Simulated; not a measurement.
# Fe³⁺ in [Ar] 3d5: an all-electron calculation

What are the levels of the iron ion Fe3+, how large are its shells, and how does its energy divide?

Program: a radial shooting solver on a logarithmic mesh, Libxc functionals. Level of theory: non-relativistic Kohn-Sham, TPSS, spin-unpolarised, spherical densities, point nucleus. These are calculated values, not measurements, unless marked.

**1. Starting point**

```
element       : iron (Z = 26)
charge        : +3
electrons     : 23
configuration : [Ar] 3d5
```

Outer shells as boxes (Hund's rule):

Fe³⁺
```
[Ar] core
3d [↑ ][↑ ][↑ ][↑ ][↑ ]
```

**2. Self-consistent calculation**

Settings of this run:

```text
Z 26
configuration [Ar] 3d5
relativity non-relativistic
functional tpss,tpss
spin unpolarised
nucleus point
```

What does the calculation give?

The runs gave:

| quantity | value |
| --- | --- |
| total energy | -1261.40594 hartree |
| exchange-correlation share of it | 4.31 % |
| −T/E | 0.9993 |
| highest occupied level | 3d, -43.290 eV |
| most extended occupied level | 3d, <r> = 0.985 bohr |
| radius at density 0.001 e/bohr³ | 2.74 bohr |
| maxima of the radial density | 3 |
| ionisation energy, NIST | 54.91 (exp.) eV |

The radial density shows 3 maxima for 3 occupied principal shells. −T/E = 0.9993, near the virial value of 1. The top level binds by 43.290 eV, 79 % of the NIST ionisation energy of 54.91 eV; the potential of a semilocal functional falls off too fast, so its top eigenvalue is too shallow. Spin polarisation and multiplet splitting are left out.

**Sources of the measured values.**

From NIST: ionisation energy of Fe³⁺ 54.91 ± 0.04 eV.

Timing: the run behind this took 0.11 s (wall time) on one thread (processor not recorded).
